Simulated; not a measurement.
Crystal: NbVC2.

```xyz
4
Lattice="1.5432 0.8910 5.0075 -1.5432 0.8910 5.0075 0.0000 -1.7820 5.0075" Properties=species:S:1:pos:R:3 pbc="T T T"
Nb    0.0000    0.0000    0.0000
V     0.0000    0.0000    7.5113
C     0.0000    0.0000    3.6719
C     0.0000    0.0000   11.3506
```

The cell comes from a database or a generator and needn't be the stable form of this composition.

Base run:

```yaml
Program: an electronic-structure code
Functional: PBEsol
Potentials_or_basis: all-electron LAPW, scalar-relativistic
Cutoff: 316 eV
Density_cutoff: 1265 eV
Basis_error_allowed: 0.001 eV/atom
k_mesh: 10 × 10 × 10
Occupations: fermi-dirac, width 0.05 eV
Spin: collinear spin, ferromagnetic start
Starting_moments: "[0.0, 2.0, 0.0, 0.0] μB"
```

Its results: pressure -12.6 GPa; net moment 0.00 μB per cell; largest force 0.183 eV/Å.

**Question.** The run is repeated on the same cell with these changes: functional from PBEsol to LDA; basis error allowed from 0.001 eV/atom to 0.002 eV/atom. What comes out?

**Answer.** Pressure -18.0 GPa; net moment 0.00 μB per cell; largest force 0.185 eV/Å.

Not every run made on this cell is shown here.

Wall-clock times with 4 atoms in the input: LDA band structure, 35 s on 4 threads of Arm Neoverse V2; PBEsol single point, 41 s on 4 threads of Arm Neoverse V1. Each time covers all that its run computed. The hosts were shared, and the program was a development build.
